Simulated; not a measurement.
**Al2GaN3: Zn on a Ga site**

Aim: put Zn on a Ga site into a supercell of Al2GaN3 (Cm host), relax it, and see where its spin, its levels and any extra charge sit.

Method: DFT PBE, scalar-relativistic, plane waves, PAW.

### Step 1. Starting point

The structure is monoclinic, space group Cm (No. 8). Conventional cell: a = 11.479 Å, b = 3.132 Å, c = 7.414 Å, α = 90.00°, β = 104.82°, γ = 90.00°. Al (site symmetry m) is surrounded by 4 N at 1.88 to 1.91 Å. Around Al (site symmetry m) lie 4 N at 1.89 to 1.90 Å. Al (site symmetry m) is surrounded by 4 N at 1.90 to 1.91 Å. Al (site symmetry m) is surrounded by 4 N at 1.90 Å. Ga (site symmetry m) has 4 N at 1.93 to 1.96 Å in its first shell of neighbours. Around N (site symmetry m) lie 3 Al at 1.90 Å and 1 Ga at 1.96 Å. N (site symmetry m) has 3 Al at 1.89 to 1.90 Å and 1 Ga at 1.96 Å in its first shell of neighbours. Only part of the 12 independent sites is listed.

As a file:

```
Al Ga N
1.0
     0.00000   -6.26432    0.00000
    -3.84332   -1.56608   -7.16784
     7.63552   -1.56608   -7.16784
Al Ga N
16 8 24
Cartesian
  2.4124 -3.1322 -11.5453
  0.5163 -3.1322 -4.3775
  2.4124 -6.2643 -11.5453
  0.5163 -6.2643 -4.3775
  1.0446 -3.1322 -8.7689
  -0.8515 -3.1322 -1.6010
  1.0446 -6.2643 -8.7689
  -0.8515 -6.2643 -1.6010
  -2.1269 -1.5661 -3.9824
  -2.1269 -4.6982 -3.9824
  3.6125 -3.1322 -3.9824
  3.6125 -6.2643 -3.9824
  2.3018 -1.5661 -6.3556
  2.3018 -4.6982 -6.3556
  4.1979 -4.6982 -13.5235
  4.1979 -7.8304 -13.5235
  -0.7693 -1.5661 -6.7534
  -0.7693 -4.6982 -6.7534
  4.9702 -3.1322 -6.7534
  4.9702 -6.2643 -6.7534
  1.7855 -1.5661 -1.9952
  1.7855 -4.6982 -1.9952
  3.6816 -4.6982 -9.1630
  3.6816 -7.8304 -9.1630
  -2.5022 -1.5661 -5.8404
  -2.5022 -4.6982 -5.8404
  3.2372 -3.1322 -5.8404
  3.2372 -6.2643 -5.8404
  0.0648 -1.5661 -1.0546
  0.0648 -4.6982 -1.0546
  1.9609 -4.6982 -8.2225
  1.9609 -7.8304 -8.2225
  0.7296 -3.1322 -10.6450
  -1.1665 -3.1322 -3.4771
  0.7296 -6.2643 -10.6450
  -1.1665 -6.2643 -3.4771
  -0.6166 -3.1322 -7.8757
  -0.6166 -6.2643 -7.8757
  5.1229 -4.6982 -7.8757
  5.1229 -7.8304 -7.8757
  3.8143 -3.1322 -10.2952
  1.9182 -3.1322 -3.1274
  3.8143 -6.2643 -10.2952
  1.9182 -6.2643 -3.1274
  0.6483 -1.5661 -5.4204
  0.6483 -4.6982 -5.4204
  2.5445 -4.6982 -12.5882
  2.5445 -7.8304 -12.5882
```

The runs take a perfect supercell of 48 atoms; the defect goes to fractional position (0.015, 0.694, 0.248).

### Step 2. The perfect supercell

The input, input.yaml:

```yaml
crystal:
  lattice:
    - [1.0e-06, -6.264317, -1.0e-06]
    - [-3.843322, -1.566079, -7.167839]
    - [7.635524, -1.566079, -7.167839]
  atoms:
    - { symbol: Al, position: [0.097322, 0.861258, 0.749453] }
    - { symbol: Al, position: [0.347322, 0.361258, 0.249453] }
    - { symbol: Al, position: [0.597322, 0.861258, 0.749453] }
    - { symbol: Al, position: [0.847322, 0.361258, 0.249453] }
    - { symbol: Al, position: [0.19416, 0.722752, 0.500609] }
    - { symbol: Al, position: [0.44416, 0.222752, 0.000609] }
    - { symbol: Al, position: [0.69416, 0.722752, 0.500609] }
    - { symbol: Al, position: [0.94416, 0.222752, 0.000609] }
    - { symbol: Al, position: [0.111101, 0.554865, 0.000732] }
    - { symbol: Al, position: [0.611101, 0.554865, 0.000732] }
    - { symbol: Al, position: [0.361101, 0.054865, 0.500732] }
    - { symbol: Al, position: [0.861101, 0.054865, 0.500732] }
    - { symbol: Al, position: [0.028329, 0.389279, 0.497406] }
    - { symbol: Al, position: [0.528329, 0.389279, 0.497406] }
    - { symbol: Al, position: [0.278329, 0.889279, 0.997406] }
    - { symbol: Al, position: [0.778329, 0.889279, 0.997406] }
    - { symbol: Ga, position: [0.014455, 0.693737, 0.248442] }
    - { symbol: Ga, position: [0.514455, 0.693737, 0.248442] }
    - { symbol: Ga, position: [0.264455, 0.193737, 0.748442] }
    - { symbol: Ga, position: [0.764455, 0.193737, 0.748442] }
    - { symbol: Ga, position: [0.180412, 0.029604, 0.248747] }
    - { symbol: Ga, position: [0.680412, 0.029604, 0.248747] }
    - { symbol: Ga, position: [0.430412, 0.529604, 0.748747] }
    - { symbol: Ga, position: [0.930412, 0.529604, 0.748747] }
    - { symbol: "N", position: [0.046299, 0.759976, 0.054829] }
    - { symbol: "N", position: [0.546299, 0.759976, 0.054829] }
    - { symbol: "N", position: [0.296299, 0.259976, 0.554829] }
    - { symbol: "N", position: [0.796299, 0.259976, 0.554829] }
    - { symbol: "N", position: [0.213217, 0.092221, 0.054912] }
    - { symbol: "N", position: [0.713217, 0.092221, 0.054912] }
    - { symbol: "N", position: [0.463217, 0.592221, 0.554912] }
    - { symbol: "N", position: [0.963217, 0.592221, 0.554912] }
    - { symbol: "N", position: [0.128724, 0.924308, 0.560796] }
    - { symbol: "N", position: [0.378724, 0.424308, 0.060796] }
    - { symbol: "N", position: [0.628724, 0.924308, 0.560796] }
    - { symbol: "N", position: [0.878724, 0.424308, 0.060796] }
    - { symbol: "N", position: [0.225312, 0.784584, 0.314169] }
    - { symbol: "N", position: [0.725312, 0.784584, 0.314169] }
    - { symbol: "N", position: [0.475312, 0.284584, 0.814169] }
    - { symbol: "N", position: [0.975312, 0.284584, 0.814169] }
    - { symbol: "N", position: [0.140922, 0.623115, 0.813196] }
    - { symbol: "N", position: [0.390922, 0.123115, 0.313196] }
    - { symbol: "N", position: [0.640922, 0.623115, 0.813196] }
    - { symbol: "N", position: [0.890922, 0.123115, 0.313196] }
    - { symbol: "N", position: [0.060948, 0.446534, 0.309674] }
    - { symbol: "N", position: [0.560948, 0.446534, 0.309674] }
    - { symbol: "N", position: [0.310948, 0.946534, 0.809674] }
    - { symbol: "N", position: [0.810948, 0.946534, 0.809674] }
basis:
  ecutwfc: 420
  fft_grid_basis: typed
kpoints:
  mp_grid: { grid: [2, 2, 1] }
hamiltonian:
  xc: pbe
  pseudopotentials: { kind: paw }
scf:
  occupations: { method: gaussian, width: 0.05 }
output:
  forces: true
  stress: false
  eigenvalues: true
  bader: false
  write_density: true
  volumetric_format: npy
```

Run with:

```
dft run input.yaml --threads 4 --pin off --max-ram 10240MiB --backend cpu --events-out ev --progress --plain --runs-dir out
```

The program printed (excerpt; [...] marks lines left out):

```text
Warning: RAYON_NUM_THREADS=4 ignored (pool sized by the plan → 4); use --threads N
[...]
Pseudopotentials: kind: paw
Pseudopotential: Al, paw, valence charge 3, recommended cutoff 420 eV (normal), Al.paw
Pseudopotential: Ga, paw, valence charge 13, recommended cutoff 420 eV (normal), Ga.paw
Pseudopotential: N, paw, valence charge 5, recommended cutoff 420 eV (normal), N.paw
Functional definition: PBE
[...]
Crystal: 48 atoms, lattice volume = 515.419 Å³
Basis set: ecut = 420 eV, 10085 PW (Γ), exchange–correlation on 90×120×144 points (8 copies of the dense FFT grid, shifted against one another)
Bands: 184, of which v1, the nominal top of the filled ones, is band 136 counted from 1 (135 counted from 0)
[...]
SCF iter   7: F=-48130.695524 eV  HF=-48130.695524 eV  |F-HF|=1.68e-8  |Δ(HF+E_count)|=   4.59e-7  Δρ=3.33e-6  dr2=5.10e-8  ethr=3.68e-11  ⟨swp⟩=8.2  Hψ=2561  notcnv=0
[...]
SCF converged after 7 iterations
Free energy (F): -48130.695524 eV
[...]
E sigma→0 (E₀):  -48130.695524 eV
Fermi energy:    9.746175 eV
[...]
--- Forces (eV/Å), atoms counted from 1 ---
  atom   1  Al    -0.00007961    -0.00672124     0.00269149
  atom   2  Al    -0.00007961    -0.00672124     0.00269149
  atom   3  Al    -0.00007961    -0.00672124     0.00269149
  atom   4  Al    -0.00007961    -0.00672124     0.00269149
  atom   5  Al     0.00512176     0.01056109    -0.01588148
  atom   6  Al     0.00512176     0.01056109    -0.01588148
  atom   7  Al     0.00512176     0.01056109    -0.01588148
  atom   8  Al     0.00512176     0.01056109    -0.01588148
[...]
--- Band table (eV) ---
[...]
```

Run time: 12 s. Hardware: 4 threads of AMD EPYC 7R43 (Zen 3), shared host; peak memory 2 GiB.

### Step 3. Relaxing the defect cell

Atoms within 3.2 Å of the site are nudged at random by about 0.03 Å, and the nearest get small starting moments, so that symmetry and spin can break.

The input, input.yaml:

```yaml
crystal:
  lattice:
    - [1.0e-06, -6.264317, -1.0e-06]
    - [-3.843322, -1.566079, -7.167839]
    - [7.635524, -1.566079, -7.167839]
  atoms:
    - { symbol: Al, position: [0.097322, 0.861258, 0.749453] }
    - { symbol: Al, position: [0.3530250603, 0.3556812408, 0.2489344644] }
    - { symbol: Al, position: [0.597322, 0.861258, 0.749453] }
    - { symbol: Al, position: [0.8396921535, 0.3635215064, 0.2494199876] }
    - { symbol: Al, position: [0.2036290641, 0.7237760204, 0.4980945796] }
    - { symbol: Al, position: [0.44416, 0.222752, 0.000609] }
    - { symbol: Al, position: [0.6898761967, 0.7194200014, 0.5010712677] }
    - { symbol: Al, position: [0.94416, 0.222752, 0.000609] }
    - { symbol: Al, position: [0.113552779, 0.5555796173, 0.003058038] }
    - { symbol: Al, position: [0.611101, 0.554865, 0.000732] }
    - { symbol: Al, position: [0.361101, 0.054865, 0.500732] }
    - { symbol: Al, position: [0.861101, 0.054865, 0.500732] }
    - { symbol: Al, position: [0.0275651636, 0.3882846745, 0.4936374061] }
    - { symbol: Al, position: [0.528329, 0.389279, 0.497406] }
    - { symbol: Al, position: [0.2823594035, 0.8929363643, 0.9955395349] }
    - { symbol: Al, position: [0.7704771692, 0.8875457361, 0.9975225947] }
    - { symbol: Zn, position: [0.0194773407, 0.6852418521, 0.2518883077], spin: 0.5 }
    - { symbol: Ga, position: [0.5150887117, 0.6937419864, 0.2473424752] }
    - { symbol: Ga, position: [0.264455, 0.193737, 0.748442] }
    - { symbol: Ga, position: [0.764455, 0.193737, 0.748442] }
    - { symbol: Ga, position: [0.1777214745, 0.0263746207, 0.2476453822] }
    - { symbol: Ga, position: [0.6738842328, 0.0271071018, 0.2537022172] }
    - { symbol: Ga, position: [0.430412, 0.529604, 0.748747] }
    - { symbol: Ga, position: [0.930412, 0.529604, 0.748747] }
    - { symbol: "N", position: [0.0489406529, 0.7518082447, 0.0565694933], spin: 0.5 }
    - { symbol: "N", position: [0.546299, 0.759976, 0.054829] }
    - { symbol: "N", position: [0.296299, 0.259976, 0.554829] }
    - { symbol: "N", position: [0.796299, 0.259976, 0.554829] }
    - { symbol: "N", position: [0.213217, 0.092221, 0.054912] }
    - { symbol: "N", position: [0.713217, 0.092221, 0.054912] }
    - { symbol: "N", position: [0.463217, 0.592221, 0.554912] }
    - { symbol: "N", position: [0.9615418442, 0.5920982928, 0.5554212304] }
    - { symbol: "N", position: [0.128724, 0.924308, 0.560796] }
    - { symbol: "N", position: [0.378724, 0.424308, 0.060796] }
    - { symbol: "N", position: [0.628724, 0.924308, 0.560796] }
    - { symbol: "N", position: [0.878724, 0.424308, 0.060796] }
    - { symbol: "N", position: [0.2298305937, 0.7891158445, 0.3150272579], spin: 0.5 }
    - { symbol: "N", position: [0.7266016459, 0.7881928523, 0.3127290333], spin: 0.5 }
    - { symbol: "N", position: [0.475312, 0.284584, 0.814169] }
    - { symbol: "N", position: [0.975312, 0.284584, 0.814169] }
    - { symbol: "N", position: [0.140922, 0.623115, 0.813196] }
    - { symbol: "N", position: [0.390922, 0.123115, 0.313196] }
    - { symbol: "N", position: [0.640922, 0.623115, 0.813196] }
    - { symbol: "N", position: [0.890922, 0.123115, 0.313196] }
    - { symbol: "N", position: [0.0622777868, 0.4436395708, 0.3131363639], spin: 0.5 }
    - { symbol: "N", position: [0.560948, 0.446534, 0.309674] }
    - { symbol: "N", position: [0.310948, 0.946534, 0.809674] }
    - { symbol: "N", position: [0.810948, 0.946534, 0.809674] }
magnetization:
  spin_polarized: true
basis:
  ecutwfc: 420
  fft_grid_basis: typed
kpoints:
  mp_grid: { grid: [2, 2, 1] }
hamiltonian:
  xc: pbe
  pseudopotentials: { kind: paw }
scf:
  occupations: { method: gaussian, width: 0.05 }
output:
  forces: true
  stress: false
  eigenvalues: false
  bader: false
  write_density: false
  volumetric_format: npy
  populations: true
relax:
  adjacent_minimum: "off"
  max_steps: 30
  f_tol: 0.05
```

Run with:

```
dft run input.yaml --threads 4 --pin off --max-ram 10240MiB --backend cpu --events-out ev --progress --plain --runs-dir out
```

The program printed:

```text
settings of this run that can trade accuracy for cost: output.eigenvalues: false. Do not mix this run's numbers with those of runs without the same settings; the input reference describes each key
Warning: RAYON_NUM_THREADS=4 ignored (pool sized by the plan → 4); use --threads N
Engine: dft, x86_64-unknown-linux-gnu
[... 2 set-up lines as earlier in the session ...]
Pseudopotential: Zn, paw, valence charge 12, recommended cutoff 420 eV (normal), Zn.paw
[... 3 set-up lines as earlier in the session ...]
  parameter kappa = 0.804
  parameter beta = 0.06672455060314922
  exchange = pbe_x(kappa = kappa, mu = beta*pi^2/3)
  correlation = pbe_c(beta = beta)
Crystal: 48 atoms, lattice volume = 515.419 Å³
Basis set: ecut = 420 eV, 10085 PW (Γ), exchange–correlation on 90×120×144 points (8 copies of the dense FFT grid, shifted against one another)
Bands: 185, of which v1, the nominal top of the filled ones, is band 136 counted from 1 (135 counted from 0)
Symmetry: 1 space group operations
Space group: P1 (ITA 1), of the structure as read, at distance tolerance 8.0e-5 Å
Magnetic group: BNS 1.1 (UNI 1), of the structure as read, at distance tolerance 8.0e-5 Å
k-points: 4
Non-local potential: Al, projectors of the file, l = 0: 2, l = 1: 2, l = 2: 1
Non-local potential: Zn, projectors of the file, l = 0: 2, l = 1: 2, l = 2: 3, l = 3: 1
Non-local potential: Ga, projectors of the file, l = 0: 2, l = 1: 2, l = 2: 3, l = 3: 1
Non-local potential: N, projectors of the file, l = 0: 2, l = 1: 2, l = 2: 1
PAW form: soft (Blöchl's): semilocal exchange-correlation on the pseudo side does not see the compensation charge
PAW one-centre angular grid: Al, 110 points (default); XC on 64 Gauss nodes
PAW one-centre angular grid: Zn, 590 points (default); XC on 64 Gauss nodes
PAW one-centre angular grid: Ga, 590 points (default); XC on 64 Gauss nodes
PAW one-centre angular grid: N, 110 points (default); XC on 64 Gauss nodes
Initial density: superposition of atomic densities (chi_scale 0.1, normalization cell, long waves kept (reshape's long-wave potential 0.30 eV rms))
Starting moments: Σ|m| = 2.5 μB on 5 of 48 sites
Initial wavefunctions: pseudopotential atomic-orbital guess
Functional: x = pbe(κ = 0.804, μ = 0.2195149727645171), c = pbe(β = 0.06672455060314922)
SCF iter   1: F=—  HF=-47690.220048 eV  |F-HF|=—  |Δ(HF+E_count)|=         —  Δρ=6.63e-2 (↑6.21e-2 ↓6.63e-2)  dr2=9.02e1  dr2_m=4.86e-1  M=1.000 μB ∫|m|=1.189 μB  β_m=0.30  ethr=3.10e-3  ⟨swp⟩=5.9  Hψ=5893  notcnv=0  defer=74
preconditioner: auto → Resta (q_TF=auto, 2.451 Å⁻¹)  ε∞=3.9  [insulator: Δε(μ)=0.052 eV  Ē_g=15.900 eV  σ=0.050 eV  W_gap=0.53  n_scr=132 (ndim 8)  ℏωp=26.9 eV  f_vac=0.000  D(μ)=6.76/eV (n_scr^D=32)  ε∞_Penn≈3.9]
spin=Collinear: Resta preconditioning applied to the charge; magnetization (m = ρ↑ − ρ↓) channel mixes plain (no charge-response kernel on spin).
SCF iter   2: F=—  HF=-47670.300554 eV  |F-HF|=—  |Δ(HF+E_count)|=    1.99e1  Δρ=3.52e-2 (↑3.26e-2 ↓3.52e-2)  dr2=2.40e1  dr2_m=2.59e-1  M=1.000 μB ∫|m|=1.146 μB  β_m=0.30  ethr=3.10e-3  ⟨swp⟩=2.0  Hψ=2829  notcnv=0  defer=349
preconditioner: auto → Kerker (q_TF=auto, 2.451 Å⁻¹)  [metal: Δε(μ)=0.023 eV  Ē_g=15.453 eV  σ=0.050 eV  W_gap=0.26  n_scr=132 (ndim 8)  ℏωp=26.9 eV  f_vac=0.000  D(μ)=7.75/eV (n_scr^D=40)]
spin=Collinear: Kerker preconditioning applied to the charge; magnetization (m = ρ↑ − ρ↓) channel mixes plain (no charge-response kernel on spin).
SCF iter   3: F=—  HF=-47664.165622 eV  |F-HF|=—  |Δ(HF+E_count)|=    6.13e0  Δρ=1.75e-2 (↑1.75e-2 ↓1.75e-2)  dr2=3.25e0  dr2_m=1.51e-1  M=0.999 μB ∫|m|=1.123 μB  β_m=0.30  ethr=3.10e-3  ⟨swp⟩=3.9  Hψ=2508  notcnv=0  defer=346
[... 118 lines left out ...]
    - { symbol: Ga, position: [0.26429307163677407, 0.19388772110639335, 0.7483721631751288] }
    - { symbol: Ga, position: [0.7639580318467689, 0.19371820825015967, 0.7483005146871713] }
    - { symbol: Ga, position: [0.179935965213787, 0.030135330762744966, 0.24869723668039528] }
    - { symbol: Ga, position: [0.6800170978302951, 0.02955666941507068, 0.24831828507123677] }
    - { symbol: Ga, position: [0.43015598924944437, 0.5288905110130668, 0.749228549203351] }
    - { symbol: Ga, position: [0.9302039211237225, 0.5289135632849798, 0.7487137900612131] }
    - { symbol: N, position: [0.04853207464415765, 0.7614205214097491, 0.048200432620039396] }
    - { symbol: N, position: [0.5473627030722072, 0.7595668461447658, 0.054446964641701595] }
    - { symbol: N, position: [0.2971387145423545, 0.25953645713056084, 0.5552021440336661] }
    - { symbol: N, position: [0.7966157178994961, 0.25954917976173114, 0.5550646154192453] }
    - { symbol: N, position: [0.21442146271053658, 0.09158407412966585, 0.05521277409529233] }
    - { symbol: N, position: [0.7141948536720306, 0.09151417521357733, 0.05502025279509336] }
    - { symbol: N, position: [0.4640187198475839, 0.5908406306762035, 0.5557552742819291] }
    - { symbol: N, position: [0.9636959514357892, 0.5914731291865712, 0.5551472332982628] }
    - { symbol: N, position: [0.12901060328539776, 0.9238119135411296, 0.562185014905694] }
    - { symbol: N, position: [0.3799622858896606, 0.4236865787093934, 0.06065259298182886] }
    - { symbol: N, position: [0.6293083992090096, 0.9238199454579722, 0.561269273417885] }
    - { symbol: N, position: [0.8795234321023429, 0.4232489386160432, 0.06083493407742892] }
    - { symbol: N, position: [0.22907512424434995, 0.7873935931445759, 0.3165580864546114] }
    - { symbol: N, position: [0.7173140501112465, 0.7869135338500034, 0.3161587065435545] }
    - { symbol: N, position: [0.4749137849558261, 0.2842114754160711, 0.8147215911171515] }
    - { symbol: N, position: [0.9746560892037157, 0.2840033124151306, 0.8145263102253921] }
    - { symbol: N, position: [0.14064065474036747, 0.6217616658332721, 0.8127948483318439] }
    - { symbol: N, position: [0.39079159611849446, 0.12328126223214, 0.31363347618668536] }
    - { symbol: N, position: [0.6405716987178881, 0.6228427216273251, 0.813424596215787] }
    - { symbol: N, position: [0.8897017766472325, 0.12151568333539892, 0.31381773846726213] }
    - { symbol: N, position: [0.0615773681464607, 0.43934741676541367, 0.3113544836999068] }
    - { symbol: N, position: [0.5605459719664299, 0.44630415045364785, 0.3096715152704353] }
    - { symbol: N, position: [0.3113989075783185, 0.947254860775868, 0.809090806024489] }
    - { symbol: N, position: [0.8096000084671928, 0.947173707351955, 0.809139601778162] }
--- Löwdin populations: 48 sites ---
  site symbol       q [e]    m [muB]
     0     Al      1.8861    -0.0006
     1     Al      1.9154    -0.0029
     2     Al      1.8900    -0.0005
     3     Al      1.9139    -0.0023
     4     Al      1.9055    -0.0039
     5     Al      1.8874    -0.0004
     6     Al      1.9063    -0.0039
     7     Al      1.8879    -0.0004
     8     Al      1.9193    -0.0012
     9     Al      1.8941    -0.0006
    10     Al      1.8910    -0.0011
    11     Al      1.8925    -0.0008
    12     Al      1.9099    -0.0016
    13     Al      1.8873    -0.0007
    14     Al      1.9102    -0.0010
    15     Al      1.9109    -0.0009
    16     Zn     10.4676     0.0293
    17     Ga     12.2887    -0.0098
    18     Ga     12.2475    -0.0004
    19     Ga     12.2476    -0.0003
    20     Ga     12.2624    -0.0063
    21     Ga     12.2639    -0.0060
    22     Ga     12.2490    -0.0005
    23     Ga     12.2481    -0.0007
    24      N      6.1181     0.0292
    25      N      5.9572     0.0066
    26      N      5.9577     0.0052
    27      N      5.9579     0.0052
    28      N      5.9576     0.0022
    29      N      5.9579     0.0025
    30      N      5.9558     0.0095
    31      N      5.9598     0.0101
    32      N      6.0254     0.0024
    33      N      6.0262     0.0025
    34      N      6.0263     0.0035
    35      N      6.0252     0.0027
    36      N      5.8990     0.1994
    37      N      5.8966     0.1983
    38      N      5.8167     0.0014
    39      N      5.8160     0.0010
    40      N      5.8916     0.0035
    41      N      5.8751     0.0484
    42      N      5.8903     0.0020
    43      N      5.8783     0.0305
    44      N      6.1079     0.0622
    45      N      5.9598     0.0155
    46      N      5.9640     0.0054
    47      N      5.9646     0.0048
  spilling = 0.005285 (of n_electrons = 271.000000)
settings of this run that can trade accuracy for cost: output.eigenvalues: false. Do not mix this run's numbers with those of runs without the same settings; the input reference describes each key
```

Run time: 1.9 min. Hardware: 4 threads of AMD EPYC 7R43 (Zen 3), shared host; peak memory 2.3 GiB.

| step | energy from step 1 (eV) | largest force component (eV/Å) |
| --- | --- | --- |
| 1 | 0.000 | 1.682 |
| 2 | -0.347 | 1.109 |
| 3 | -0.519 | 0.094 |
| 4 | -0.522 | 0.040 |

(Continued in part 2 of 3.)
